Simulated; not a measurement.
# AlSiGeH (singlet): from a generated start to a stationary point

Aim: relax a generated start of AlSiGeH (singlet) and see which bonds hold.

Computed with an electronic-structure code, Gaussian basis. Level: RKS PBE0/def2-TZVP.

### 1 Starting geometry

4 atoms, charge 0, spin multiplicity 1.

Atoms are counted from 1 here; the program's logs count them from 0.

Bond lengths: Ge1–Al2 2.343 Å, Al2–Si3 2.386 Å, Si3–H4 1.513 Å. Angles: Ge1–Al2–Si3 180.0°, Al2–Si3–H4 180.0°.

The start was built by rule and, where that kept it together, relaxed with GFN2-xTB. Sticks and bond lists go by distance. No spin-orbit coupling is included. 

### 2 The run

in.yaml

```yaml
crystal:
  periodic: [false, false, false]
  atoms:
    - {symbol: Ge, position_ang: [0.000000, 0.000000, -3.328126]}
    - {symbol: Al, position_ang: [0.000000, 0.000000, -0.985575]}
    - {symbol: Si, position_ang: [0.000000, 0.000000, 1.400410]}
    - {symbol: H, position_ang: [0.000000, 0.000000, 2.913291]}
basis:
  gaussian: {orbitals: def2-TZVP}
hamiltonian: {xc: pbe0}
relax: {f_tol: 0.004, max_steps: 80}
```

Command:

```bash
$ dft run in.yaml --threads 1 --pin off --events-out ev --progress --plain --max-ram 2176MiB
```

What it wrote, shortened:

```text
Functional definition: PBE0
  name "PBE0"
  cite "Adamo & Barone, J. Chem. Phys. 110, 6158 (1999) doi:10.1063/1.478522"
  cite "Perdew, Burke & Ernzerhof, Phys. Rev. Lett. 77, 3865 (1996) doi:10.1103/PhysRevLett.77.3865"
  parent pbe
[...]
992 factors; their error is unknown
[...]
mean field -70991.32088967 eV, -2608.8829230497 hartree, gradient 3.6e-5 eV, S^2 0.000000; 2 other end points of the search recorded, 0 dependent functions left out
[...]
reference -70991.32091384 eV, -2608.8829239379 hartree; 30, 30 occupied and 98, 98 virtual orbitals, 992 factors
relax step   1: F+E_penalty+E_count = -70991.32088967 eV  Δ(F+E_penalty+E_count) = +0.000e0 eV  max|allowed force component| = 1.994e0 eV/Å  Δτ_max = 0.0000 Å  (60 SCF iters, accepted)
[...]
relax step   3: F+E_penalty+E_count = -70991.53466493 eV  Δ(F+E_penalty+E_count) = -1.311e-3 eV  max|allowed force component| = 3.768e-2 eV/Å  Δτ_max = 0.0071 Å  (34 SCF iters, accepted)
[...]
relax step   4: F+E_penalty+E_count = -70991.53469137 eV  Δ(F+E_penalty+E_count) = -2.644e-5 eV  max|allowed force component| = 2.608e-3 eV/Å  Δτ_max = 0.0010 Å  (26 SCF iters, accepted)
992 factors; their error is unknown
[...]
mean field -70991.53469137 eV, -2608.8907801173 hartree, gradient 5.0e-5 eV, S^2 0.000000; 2 other end points of the search recorded, 0 dependent functions left out
[...]
reference -70991.53471536 eV, -2608.8907809989 hartree; 30, 30 occupied and 98, 98 virtual orbitals, 992 factors
Total energy: -70991.53471536 eV, -2608.8907809989 hartree
Atom 0 at     0.000000     0.000000    -3.238443 Å, force     0.000000     0.000000    -0.000408 eV/Å
Atom 1 at    -0.000000    -0.000000    -0.876915 Å, force    -0.000000     0.000000     0.002004 eV/Å
Atom 2 at     0.000000     0.000000     1.314973 Å, force     0.000000    -0.000000    -0.002608 eV/Å
Atom 3 at    -0.000000    -0.000000     2.800386 Å, force    -0.000000     0.000000     0.001012 eV/Å
Dipole moment:     0.000000     0.000000    -0.012995 e Å
```

It took 25 s on 1 thread of Arm Neoverse V1, shared host; peak memory 0.26 GiB.

The steps of the relaxation:

| step | energy from step 1 (eV) | largest force component (eV/Å) |
| --- | --- | --- |
| 1 | 0.0000 | 1.9943 |
| 2 | -0.2125 | 0.1894 |
| 3 | -0.2138 | 0.0377 |
| 4 | -0.2138 | 0.0026 |

Bonds that changed most:

| bond | before (Å) | after (Å) | change (Å) |
| --- | --- | --- | --- |
| Al2–Si3 | 2.386 | 2.192 | -0.194 |
| Si3–H4 | 1.513 | 1.485 | -0.027 |
| Ge1–Al2 | 2.343 | 2.362 | +0.019 |

Mulliken charges at the end point, from the report:

| atom | value (e) |
| --- | --- |
| Ge1 | 0.01 |
| Al2 | 0.00 |
| Si3 | -0.07 |
| H4 | 0.06 |

At the end: Bond lengths: Ge1–Al2 2.362 Å, Al2–Si3 2.192 Å, Si3–H4 1.485 Å. Angles: Ge1–Al2–Si3 180.0°, Al2–Si3–H4 180.0°.

### 3 Summary of results

| quantity | value |
| --- | --- |
| steps | 4 |
| energy gained | 0.214 eV |
| shift from the start (rms) | 0.100 Å |
| total energy | -70991.5347 eV |
| dipole moment | 0.06 D |

What this shows: The bonds of the start are those of the end. Al2–Si3 went from 2.386 to 2.192 Å. No vibrations were run, so this is a stationary point, not a proven minimum, and this spin need not be the ground state's.
